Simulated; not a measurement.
# Cu3Pt: stress in a strained cell, part 2 of 2

Aim: deform Cu3Pt (equal xy, yz and zx engineering shear strains of +2 %) and compute stress, forces and field gradients with LAPW, PAW and all-electron datasets made for the crystal.

DFT LDA; a database cell (COD). «Crystal datasets» are all-electron PAW datasets made for this crystal. Earlier steps stand in the parts before.

### Step 5. All-electron PAW on datasets made for the crystal

File input.yaml:

```yaml
crystal:
  lattice:
    - [3.71, 0.0371, 0.0371]
    - [0.0371, 3.71, 0.0371]
    - [0.0371, 0.0371, 3.71]
  atoms:
    - { symbol: Cu, position: [0.0, 0.5, 0.5] }
    - { symbol: Cu, position: [0.5, 0.0, 0.5] }
    - { symbol: Cu, position: [0.5, 0.5, 0.0] }
    - { symbol: Pt, position: [0.0, 0.0, 0.0] }
kpoints:
  mp_grid: { grid: [9, 9, 9] }
scf:
  occupations: { method: fermi_dirac, width: 0.05 }
hamiltonian:
  xc: lda
  pseudopotentials: { kind: all_electron, datasets: crystal }
output:
  forces: true
  stress: true
  eigenvalues: true
  efg: { contact_densities: true }
```

Started as:

```sh
dft run input.yaml --threads 1 --pin off --max-ram 4096MiB --backend cpu --events-out ev --progress --plain --runs-dir out
```

Standard output:

```text
hamiltonian.pseudopotentials.datasets: crystal makes datasets for this crystal and solves the spheres of its atoms anew in each pass: cutoff 300.0 eV, the density's 1200.0 eV; for an error of 0.50 meV an atom under PBE, 2.0 meV for the cell; an energy difference from a run of another recipe may be off by several times the error for the cell, under r2SCAN by more, where some 0.1 meV an atom stays at smaller errors; Cu in spheres of 1.275 Å, 11 of its electrons in bands, 8 on its site; Pt in spheres of 1.318 Å, 10 of its electrons in bands, 8 on its site; only band paths and densities of states list, in semicore columns, the levels of the semicore shells that are solved separately: 3s of Cu, 3p of Cu, 5s of Pt, 5p of Pt
Pt: output.efg is read without spin–orbit coupling, which moves field gradients at and beside such atoms by some per cent and up to a factor of two; PAW files take it under magnetization.noncollinear and magnetization.spin_orbit
Engine: dft
Pseudopotentials: kind: all_electron
Pseudopotential: Cu, paw, valence charge 19, recommended cutoff 300 eV (normal), Koelling and Harmon's equation, gaussian nucleus
Pseudopotential: Pt, paw, valence charge 18, recommended cutoff 300 eV (normal), Koelling and Harmon's equation, gaussian nucleus
Functional definition: SPW92
  exchange = slater_x
  correlation = pw_c
Crystal: 4 atoms, lattice volume = 51.050 Å³
Basis set: ecut = 300 eV, 619 PW (Γ)
Bands: 26, of which v1, the nominal top of the filled ones, is band 22 counted from 1 (21 counted from 0)
Symmetry: 12 space group operations
Space group: R-3m (ITA 166), of the structure as read, at distance tolerance 3.7e-5 Å
k-points: 85 of 729
Non-local potential: Cu, projectors of the file, l = 0: 1, l = 1: 1, l = 2: 2
Non-local potential: Pt, projectors of the file, l = 0: 1, l = 1: 1, l = 2: 2
PAW form: soft (Blöchl's): semilocal exchange-correlation on the pseudo side does not see the compensation charge
PAW one-centre angular grid: Cu, 590 points (default); XC on its mesh's 1901 points in the sphere
PAW one-centre angular grid: Pt, 590 points (default); XC on its mesh's 1801 points in the sphere
Initial density: superposition of atomic densities (neutral atoms: chi_scale 0, normalization atom)
Initial wavefunctions: pseudopotential atomic-orbital guess
Functional: x = slater, c = lda
iter 1 solved again at ethr=3.48e-2 eV; its pass at ethr=1.00e-1 eV (dr2=1.50e1 eV) is discarded
SCF iter   1: F=—  HF=-635578.523257 eV  |F-HF|=—  |Δ(HF+E_count)|=         —  Δρ=1.89e-1  dr2=1.52e1  ethr=3.48e-2  ⟨swp⟩=2.0  Hψ=11326  notcnv=0
preconditioner: auto → Kerker (q_TF=auto, 2.651 Å⁻¹)  [metal: Δε(μ)=0.004 eV  Ē_g=6.576 eV  σ=0.050 eV  W_gap=0.02  n_scr=18 (ndim 8)  ℏωp=34.1 eV  f_vac=0.000  D(μ)=3.90/eV (n_scr^D=32)]
SCF iter   2: F=—  HF=-635578.537379 eV  |F-HF|=—  |Δ(HF+E_count)|=   1.41e-2  Δρ=1.12e-1  dr2=8.54e0  ethr=3.48e-2  ⟨swp⟩=3.1  Hψ=6186  notcnv=0
SCF iter   3: F=—  HF=-635575.063443 eV  |F-HF|=—  |Δ(HF+E_count)|=    3.47e0  Δρ=5.64e-2  dr2=1.42e0  ethr=1.99e-2  ⟨swp⟩=3.0  Hψ=5631  notcnv=0  defer=1
SCF iter   4: F=—  HF=-635574.588669 eV  |F-HF|=—  |Δ(HF+E_count)|=   4.75e-1  Δρ=1.67e-2  dr2=1.91e-1  ethr=3.30e-3  ⟨swp⟩=2.5  Hψ=4476  notcnv=0
iter 5 solved again at ethr=1.10e-5 eV; its pass at ethr=4.44e-4 eV (dr2=4.74e-3 eV) is discarded
SCF iter   5: F=—  HF=-635574.631083 eV  |F-HF|=—  |Δ(HF+E_count)|=   4.24e-2  Δρ=3.18e-3  dr2=4.81e-3  ethr=1.10e-5  ⟨swp⟩=2.3  Hψ=9762  notcnv=0
SCF iter   6: F=—  HF=-635574.644109 eV  |F-HF|=—  |Δ(HF+E_count)|=   1.30e-2  Δρ=7.67e-3  dr2=2.76e-2  ethr=1.10e-5  ⟨swp⟩=4.0  Hψ=6444  notcnv=0  recentre
SCF iter   7: F=—  HF=-635574.640911 eV  |F-HF|=—  |Δ(HF+E_count)|=   3.20e-3  Δρ=1.94e-3  dr2=1.87e-3  ethr=1.10e-5  ⟨swp⟩=3.0  Hψ=5912  notcnv=0
SCF iter   8: F=—  HF=-635574.645975 eV  |F-HF|=—  |Δ(HF+E_count)|=   5.06e-3  Δρ=3.68e-4  dr2=3.82e-5  ethr=4.35e-6  ⟨swp⟩=3.0  Hψ=4498  notcnv=0
SCF iter   9: F=—  HF=-635574.646036 eV  |F-HF|=—  |Δ(HF+E_count)|=   6.11e-5  Δρ=1.65e-4  dr2=1.96e-5  ethr=8.89e-8  ⟨swp⟩=3.0  Hψ=5840  notcnv=0
SCF iter  10: F=—  HF=-635574.646031 eV  |F-HF|=—  |Δ(HF+E_count)|=   5.13e-6  Δρ=5.07e-5  dr2=1.99e-6  ethr=4.56e-8  ⟨swp⟩=2.6  Hψ=4133  notcnv=0
SCF iter  11: F=—  HF=-635574.646030 eV  |F-HF|=—  |Δ(HF+E_count)|=   3.22e-7  Δρ=1.81e-5  dr2=1.64e-7  ethr=4.64e-9  ⟨swp⟩=3.0  Hψ=4408  notcnv=0
SCF iter  12: F=-635574.646030 eV  HF=-635574.646030 eV  |F-HF|=0.00e0  |Δ(HF+E_count)|=   5.91e-8  Δρ=1.40e-6  dr2=1.04e-9  ethr=3.81e-10  ⟨swp⟩=3.0  Hψ=5062  notcnv=0
SCF 1 converged in 12 iterations: F = -635574.646040 eV  dr2 = 1.04e-9
  Residual-converged pass: ⟨swp⟩=3.1  Hψ=4858  notcnv=0  max |occ|·‖R‖ = 6.5e-6 eV (tolerance 6.7e-6 eV)  dr2=1.04e-9  dr2_onsite=7.91e-10  max |Δocc| = 6.3e-11
SCF converged after 12 iterations
Free energy (F): -635574.646040 eV
Harris-Foulkes:  -635574.646040 eV  (|F-HF|=0.00e0)
Internal energy: -635574.632282 eV  (E = F + TS)
E sigma→0 (E₀):  -635574.639161 eV
Entropy (-TS):   -0.013758 eV (-3.439 meV/atom)
Past the cutoff: the bands carry plane waves up to 1.75 times it, of which those up to 1.5 times it add -0.000530 eV an atom, each by itself; the spheres take 0.000375 eV an atom off the energy for waves past 1.75 times it
By the cutoff:   a pressure is off by up to 0.010 GPa (1.2 times the spheres' own share and the shells' term, over an atom's volume, and 0.004 GPa: a bound that held against runs at twice the plane waves)
Past the cutoffs: a stress includes 0.0019 GPa for waves and charges beyond them, in addition to the slope of what the spheres take
In the spheres:  the bands' charges fall short by 4.9e-7 e at most (sound up to 1e-3), those of shells solved beside the bands by 6.5e-7 e (sound up to 5e-4)
Fermi energy:    19.244321 eV
--- Per-component energies (eV) ---
  The terms above E_closure are by the made datasets' own strengths, without shells solved beside the bands.
--- Forces (eV/Å), atoms counted from 1 ---
  atom   1  Cu     0.00000000     0.00000000    -0.00000000
  atom   2  Cu    -0.00000000    -0.00000000    -0.00000000
  atom   3  Cu     0.00000000     0.00000000     0.00000000
  atom   4  Pt    -0.00000000     0.00000000     0.00000000
  max |Σ_I F_I| component: 3.55e-30 eV/Å
--- Stress (GPa, compression-positive) ---
      -11.911510      -1.433421      -1.433421
       -1.433421     -11.911510      -1.433421
       -1.433421      -1.433421     -11.911510
  P = ⅓ Tr σ = -11.9115 GPa (-119.115 kbar)
  It holds what live shells' own plane waves past their cutoff add
--- PAW observables at the nuclei: V_zz in 10²¹ V/m², potentials from the cell's mean, atoms counted from 1 ---
  atom   1  Cu V_zz =    +2.544847   η = 0.1486   by run symmetry: allowed
            electrostatic potential = -3761.698780 V   contact ρ = 146846.525255 e/Å³
  atom   2  Cu V_zz =    +2.544847   η = 0.1486   by run symmetry: allowed
            electrostatic potential = -3761.698780 V   contact ρ = 146846.525252 e/Å³
  atom   3  Cu V_zz =    +2.544847   η = 0.1486   by run symmetry: allowed
            electrostatic potential = -3761.698780 V   contact ρ = 146846.525255 e/Å³
  atom   4  Pt V_zz =    +0.410309   η = 0.0000   by run symmetry: allowed
            electrostatic potential = -16114.103811 V   contact ρ = 12031238.696887 e/Å³
--- Band table (eV; the first three rows and the last of 85) ---
  k-point 0: bands = ["10.0017", "13.8217", "13.8217", "14.6639", "14.6639", "14.6817", "14.8973", "16.4465", "16.6096", "16.6096", "17.4706", "17.4706", "17.9198", "18.0556", "18.0556", "18.0593", "18.5976", "18.5976", "19.1441", "19.1441", "19.1601", "21.0610", "21.1193", "21.1193", "26.3858"]
  k-point 1: bands = ["10.1563", "13.8901", "13.8955", "14.7113", "14.7166", "14.7337", "14.9383", "16.4474", "16.5983", "16.6480", "17.4281", "17.4839", "17.8696", "17.8940", "17.9089", "18.0564", "18.4965", "18.5422", "18.7983", "18.8057", "19.1432", "20.3731", "21.6316", "21.6641", "26.7372"]
  k-point 2: bands = ["10.6090", "14.0192", "14.0981", "14.8393", "14.8738", "14.8955", "15.0661", "16.3525", "16.6707", "16.7621", "17.3086", "17.4196", "17.4199", "17.5184", "17.7632", "18.0560", "18.1485", "18.2868", "18.3111", "18.4204", "19.0737", "19.1313", "22.7464", "22.7756", "27.0540"]
  k-point 84: bands = ["13.7069", "13.7332", "13.7810", "14.4126", "16.2233", "16.2344", "16.4253", "16.5560", "16.5779", "16.6093", "16.6315", "16.6918", "17.6007", "17.7066", "17.7381", "17.9208", "18.2576", "18.3905", "18.4000", "18.4528", "18.5020", "19.2611", "19.4883", "19.5418", "23.2026"]
```

Wall time 32 s (1 thread of Arm Neoverse V2, shared host); peak memory 0.91 GiB.

This run gives: pressure -11.91 GPa; no gap; Vzz Cu1 2.54 (η = 0.15), Pt4 0.41 (η = 0.00) (10²¹ V/m²).

### Step 6. Stress and forces compared

Stress (GPa, compression positive):

```
          method      xx      yy      zz     yz     xz     xy
            LAPW  -11.91  -11.91  -11.91  -1.43  -1.43  -1.43
             PAW  -11.89  -11.89  -11.89  -1.44  -1.44  -1.44
crystal datasets  -11.91  -11.91  -11.91  -1.43  -1.43  -1.43
```

| method | pressure (GPa) | Vzz Cu1 (10²¹ V/m²) | Vzz Pt4 (10²¹ V/m²) | SCF cycles, by the record's count |
| --- | --- | --- | --- | --- |
| LAPW | -11.91 | – | – | 11 |
| PAW | -11.89 | 2.54 | 0.40 | 8 |
| crystal datasets | -11.91 | 2.54 | 0.41 | 12 |

### Step 7. Results

What follows sums up all 2 parts.

| quantity | value |
| --- | --- |
| pressure | LAPW -11.91, PAW -11.89, crystal datasets -11.91 GPa |
| largest shear or deviatoric stress (LAPW) | 1.43 GPa |

The largest part of the stress beyond the pressure is 1.43 GPa in size; the atoms are carried along and not relaxed. No run of the undeformed cell stands beside it, so pressure and stress hold what the given cell had before the change, as far as its symmetry allows. PAW: stress within 0.02 GPa of LAPW. Crystal datasets: stress within 0.01 GPa of LAPW. Spin-orbit coupling is left out, though the cell holds Pt; in elements this heavy it can shift bands and gaps by tenths of an eV.
